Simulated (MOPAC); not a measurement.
# C9H7N (isoquinoline): PM6

Aim: the adiabatic ionisation energy of C9H7N (isoquinoline) at PM6, from 2 runs. 

Program for the calculation: MOPAC 23.2.5.

2 further runs of the same task are left out: 1 that didn't finish, 1 set aside as unsound or not needed.

**Measured values to compare with.**

CRC Handbook of Chemistry and Physics quotes, for the gas at 298.15 K: heat of formation 48.9 kcal/mol.

How close the calculation comes is told below.

## (1) Starting point

C9H7N: 17 atoms, total charge 0, spin state singlet. As SMILES, `c1ccc2cnccc2c1`. All atoms were displaced at random from a relaxed shape. The run starts from this shape.

Some bond lengths: C1–C2 1.386 Å, C2–C3 1.351 Å, C3–C4 1.417 Å, C4–C5 1.395 Å, C5–N6 1.305 Å, N6–C7 1.333 Å, C7–C8 1.365 Å, C4–C9 1.420 Å, C8–C9 1.417 Å, C1–C10 1.362 Å, C9–C10 1.408 Å, C1–H11 1.090 Å, C2–H12 1.080 Å, C3–H13 1.090 Å, C5–H14 1.098 Å, C7–H15 1.077 Å. Some angles: C1–C2–C3 120.0°, C2–C1–C10 121.1°, C2–C3–C4 121.5°, C3–C4–C5 124.3°, C3–C4–C9 118.2°, C5–C4–C9 117.5°, C4–C5–N6 124.2°, C5–N6–C7 118.2°, N6–C7–C8 124.4°, C7–C8–C9 118.1°.

## (2) A geometry optimisation at PM6

File run.mop:

```
GRADIENTS CYCLES=300 PRECISE GNORM=0.02 DISP PM6 AUX(PRECISION=6) T=10M THREADS=1
C9H7N
c1ccc2cnccc2c1
C      1.187579    -1.709547     0.989392
C      1.921110    -1.341185    -0.127549
C      1.477996    -0.347638    -0.929128
C      0.263813     0.331749    -0.662703
C     -0.244798     1.369674    -1.443561
N     -1.359303     2.000026    -1.190798
C     -2.064584     1.628678    -0.122152
C     -1.686751     0.645624     0.746928
C     -0.480933    -0.051263     0.484621
C      0.020126    -1.082089     1.302285
H      1.546130    -2.508473     1.638547
H      2.849399    -1.837089    -0.371034
H      2.045512    -0.058932    -1.813682
H      0.308645     1.700606    -2.332296
H     -2.968312     2.192637     0.039384
H     -2.292003     0.397383     1.594953
H     -0.546720    -1.352740     2.184978
```

The run is started by

```sh
$ mopac run.mop
```

run.out:

```text
MOPAC v23.2.5
PM6 CALCULATION RESULTS
[...]
 *  GNORM      - EXIT WHEN GRADIENT NORM DROPS BELOW 0.020
[...]
           Empirical Formula: C9 H7 N  =    17 atoms
      MOLECULAR POINT GROUP   :   Cs
[...]
 CYCLE:     1 TIME:   0.016 TIME LEFT: 10.00M  GRAD.:   129.969 HEAT:  56.79234
[...]
 CYCLE:    45 TIME:   0.008 TIME LEFT:  9.99M  GRAD.:     0.019 HEAT:  50.05397
[...]
     SCF FIELD WAS ACHIEVED
[...]
                              SUM =         50.05397 KCAL/MOL = FINAL HEAT OF FORMATION
          TOTAL ENERGY            =      -1375.73389 EV
          ELECTRONIC ENERGY       =      -6894.92900 EV
          CORE-CORE REPULSION     =       5519.19511 EV
          COSMO AREA              =        163.11 SQUARE ANGSTROMS
          COSMO VOLUME            =        161.84 CUBIC ANGSTROMS
          GRADIENT NORM           =          0.01900          =       0.00461 PER ATOM
          IONIZATION POTENTIAL    =          9.278298 EV
          HOMO LUMO ENERGIES (EV) =         -9.278 -0.781
          NO. OF FILLED LEVELS    =         24
          MOLECULAR WEIGHT        =        129.1610         POINT GROUP:  Cs
[...]
              NET ATOMIC CHARGES AND DIPOLE CONTRIBUTIONS
  ATOM NO.   TYPE          CHARGE      No. of ELECS.   s-Pop       p-Pop
    1          C          -0.096511        4.0965     1.10749     2.98902
    2          C          -0.169914        4.1699     1.10660     3.06331
    3          C          -0.108335        4.1083     1.10624     3.00210
    4          C          -0.114930        4.1149     1.09730     3.01763
    5          C           0.033082        3.9669     1.12083     2.84609
    6          N          -0.303196        5.3032     1.70953     3.59367
    7          C           0.019274        3.9807     1.11354     2.86719
    8          C          -0.271058        4.2711     1.11571     3.15535
    9          C           0.102140        3.8979     1.08550     2.81236
   10          C          -0.199241        4.1992     1.10937     3.08987
   11          H           0.146787        0.8532     0.85321
   12          H           0.152709        0.8473     0.84729
[...]
 DIPOLE           X         Y         Z       TOTAL
 POINT-CHG.     0.925    -1.312     0.753     1.773
 HYBRID         0.294    -0.656     0.530     0.893
 SUM            1.220    -1.968     1.283     2.647
[...]
 * JOB ENDED NORMALLY *
[...]
```

Run time: 0.53 s. Hardware: 1 thread of AMD EPYC 7R43 (Zen 3), shared host.

The path in brief:

| step | energy from the first frame kept (eV) | largest force (eV/Å) |
| --- | --- | --- |
| 0 | 0.0000 | 2.5777 |
| 2 | -0.2414 | 1.4192 |
| 4 | -0.2803 | 0.3856 |
| 6 | -0.2863 | 0.3190 |
| 8 | -0.2898 | 0.2933 |
| 10 | -0.2914 | 0.0748 |
| 12 | -0.2913 | 0.1081 |
| 14 | -0.2918 | 0.0731 |
| 16 | -0.2919 | 0.0628 |
| 18 | -0.2919 | 0.0635 |
| 20 | -0.2921 | 0.0286 |
| 22 | -0.2921 | 0.0203 |
| 24 | -0.2922 | 0.0114 |
| 26 | -0.2922 | 0.0047 |
| 28 | -0.2922 | 0.0039 |
| 30 | -0.2922 | 0.0032 |
| 32 | -0.2922 | 0.0027 |
| 34 | -0.2922 | 0.0019 |
| 36 | -0.2922 | 0.0013 |
| 38 | -0.2922 | 0.0009 |
| 40 | -0.2922 | 0.0006 |
| 42 | -0.2922 | 0.0007 |
| 44 | -0.2922 | 0.0004 |

After the run. Some bond lengths: C1–C2 1.427 Å, C2–C3 1.373 Å, C3–C4 1.428 Å, C4–C5 1.439 Å, C5–N6 1.329 Å, N6–C7 1.389 Å, C7–C8 1.377 Å, C4–C9 1.419 Å, C8–C9 1.430 Å, C1–C10 1.372 Å, C9–C10 1.431 Å, C1–H11 1.090 Å, C2–H12 1.089 Å, C3–H13 1.090 Å, C5–H14 1.098 Å, C7–H15 1.095 Å. Some angles: C1–C2–C3 120.4°, C2–C1–C10 120.7°, C2–C3–C4 120.1°, C3–C4–C5 122.6°, C3–C4–C9 119.6°, C5–C4–C9 117.8°, C4–C5–N6 123.3°, C5–N6–C7 118.3°, N6–C7–C8 123.0°, C7–C8–C9 119.3°.

## (3) The doublet cation: a geometry optimisation at PM6

File run.mop:

```
PM6 DOUBLET UHF GNORM=0.05 CYCLES=300 CHARGE=1 DISP AUX(PRECISION=6) T=10M THREADS=1
C9H7N

C      1.190779 1    -1.732853 1     1.018199 1
C      1.944385 1    -1.353488 1    -0.132164 1
C      1.499408 1    -0.346710 1    -0.952405 1
C      0.276428 1     0.328591 1    -0.658268 1
C     -0.239476 1     1.391002 1    -1.480995 1
N     -1.376495 1     2.028572 1    -1.220134 1
C     -2.102007 1     1.650326 1    -0.097972 1
C     -1.695892 1     0.647110 1     0.753605 1
C     -0.475156 1    -0.046963 1     0.485178 1
C      0.011974 1    -1.099781 1     1.323186 1
H      1.571876 1    -2.536112 1     1.648964 1
H      2.875243 1    -1.877627 1    -0.343597 1
H      2.065560 1    -0.047591 1    -1.834000 1
H      0.317521 1     1.706327 1    -2.372745 1
H     -3.027207 1     2.215516 1     0.057162 1
H     -2.285418 1     0.373078 1     1.625310 1
H     -0.569121 1    -1.383246 1     2.199280 1
```

The run is started by

```sh
$ mopac run.mop
```

run.out:

```text
MOPAC v23.2.5
PM6 CALCULATION RESULTS
[...]
 *  GNORM      - EXIT WHEN GRADIENT NORM DROPS BELOW 0.050
[...]
           Empirical Formula: C9 H7 N  =    17 atoms
      MOLECULAR POINT GROUP   :   Cs
[...]
 CYCLE:     1 TIME:   0.078 TIME LEFT: 10.00M  GRAD.:   147.671 HEAT:  254.3606
[...]
 CYCLE:    29 TIME:   0.012 TIME LEFT:  9.99M  GRAD.:     0.041 HEAT:  249.1925
[...]
     SCF FIELD WAS ACHIEVED
[...]
                              SUM =        249.19255 KCAL/MOL = FINAL HEAT OF FORMATION
          TOTAL ENERGY            =      -1367.09842 EV
          ELECTRONIC ENERGY       =      -6865.10928 EV
          CORE-CORE REPULSION     =       5498.01086 EV
          COSMO AREA              =        162.94 SQUARE ANGSTROMS
          COSMO VOLUME            =        161.60 CUBIC ANGSTROMS
          GRADIENT NORM           =          0.04098          =       0.00994 PER ATOM
          IONIZATION POTENTIAL    =         14.322775 EV
          ALPHA SOMO LUMO (EV)    =        -14.323 -6.442
          BETA  SOMO LUMO (EV)    =        -14.947 -7.975
          NO. OF ALPHA ELECTRONS  =         24
          NO. OF BETA  ELECTRONS  =         23
          MOLECULAR WEIGHT        =        129.1610         POINT GROUP:  Cs
[...]
              NET ATOMIC CHARGES AND DIPOLE CONTRIBUTIONS
  ATOM NO.   TYPE          CHARGE      No. of ELECS.   s-Pop       p-Pop
    1          C          -0.132417        4.1324     1.12029     3.01212
    2          C          -0.057633        4.0576     1.13250     2.92513
    3          C           0.048751        3.9512     1.13461     2.81664
    4          C          -0.198571        4.1986     1.09938     3.09919
    5          C           0.198407        3.8016     1.14888     2.65271
    6          N          -0.289524        5.2895     1.70822     3.58130
    7          C           0.172459        3.8275     1.14958     2.67796
    8          C          -0.172613        4.1726     1.14089     3.03172
    9          C           0.041417        3.9586     1.08834     2.87024
   10          C          -0.005624        4.0056     1.13820     2.86742
   11          H           0.202929        0.7971     0.79707
   12          H           0.197299        0.8027     0.80270
[...]
 DIPOLE           X         Y         Z       TOTAL
 POINT-CHG.     1.064    -1.525     0.882     2.058
 HYBRID         0.266    -0.607     0.497     0.828
 SUM            1.330    -2.132     1.379     2.867
[...]
                    (S**2)  =    0.866886
[...]
 * JOB ENDED NORMALLY *
[...]
```

It took 0.51 s on 1 thread of AMD EPYC 7R43 (Zen 3), shared host.

The path in brief:

| step | energy from the first frame kept (eV) | largest force (eV/Å) |
| --- | --- | --- |
| 0 | 0.0000 | 2.8703 |
| 2 | -0.1928 | 1.0174 |
| 4 | -0.2167 | 0.4137 |
| 6 | -0.2223 | 0.1567 |
| 8 | -0.2231 | 0.1273 |
| 10 | -0.2236 | 0.1043 |
| 12 | -0.2239 | 0.0765 |
| 14 | -0.2238 | 0.1187 |
| 16 | -0.2239 | 0.0702 |
| 18 | -0.2237 | 0.1145 |
| 20 | -0.2241 | 0.0486 |
| 22 | -0.2241 | 0.0298 |
| 24 | -0.2241 | 0.0072 |
| 26 | -0.2241 | 0.0014 |
| 28 | -0.2241 | 0.0007 |

After the run. Some bond lengths: C1–C2 1.394 Å, C2–C3 1.423 Å, C3–C4 1.396 Å, C4–C5 1.442 Å, C5–N6 1.350 Å, N6–C7 1.356 Å, C7–C8 1.431 Å, C4–C9 1.448 Å, C8–C9 1.393 Å, C1–C10 1.400 Å, C9–C10 1.441 Å, C1–H11 1.101 Å, C2–H12 1.100 Å, C3–H13 1.100 Å, C5–H14 1.107 Å, C7–H15 1.108 Å. Some angles: C1–C2–C3 120.6°, C2–C1–C10 120.6°, C2–C3–C4 120.3°, C3–C4–C5 122.7°, C3–C4–C9 119.9°, C5–C4–C9 117.5°, C4–C5–N6 122.5°, C5–N6–C7 119.5°, N6–C7–C8 122.6°, C7–C8–C9 119.0°.

## (4) Summary of results

At PM6:

```
                                                               quantity           value
                                    run 1, PM6: total energy at the end    -50.55729 Eh
                                              run 1, PM6: dipole moment          2.65 D
                                                run 1, PM6: HOMO energy        -9.28 eV
                                                run 1, PM6: LUMO energy        -0.78 eV
                                              run 1, PM6: HOMO–LUMO gap         8.50 eV
                                          run 1, PM6: heat of formation   50.1 kcal/mol
                                doublet cation: total energy at the end    -50.23994 Eh
                             doublet cation: HOMO energy (over α and β)       -14.32 eV
                             doublet cation: LUMO energy (over α and β)        -7.97 eV
                                      doublet cation: heat of formation  249.2 kcal/mol
                                                   doublet cation: ⟨S²⟩           0.867
adiabatic ionisation energy (to the doublet cation, no zero-point term)        8.635 eV
```

What this shows: The adiabatic ionisation energy (to the doublet cation, no zero-point term) is 8.64 eV (833 kJ/mol). The optimisation (run 1, PM6) took 44 steps and changed the energy by -0.292 eV. The measured heat of formation at 298 K is 48.9 kcal/mol (CRC Handbook of Chemistry and Physics); the method is off by +1.2 kcal/mol. ⟨S²⟩ (doublet cation) is 0.87 where a pure doublet has 0.75: the reference is spin-contaminated. The optimisation (doublet cation) took 28 steps and changed the energy by -0.224 eV.
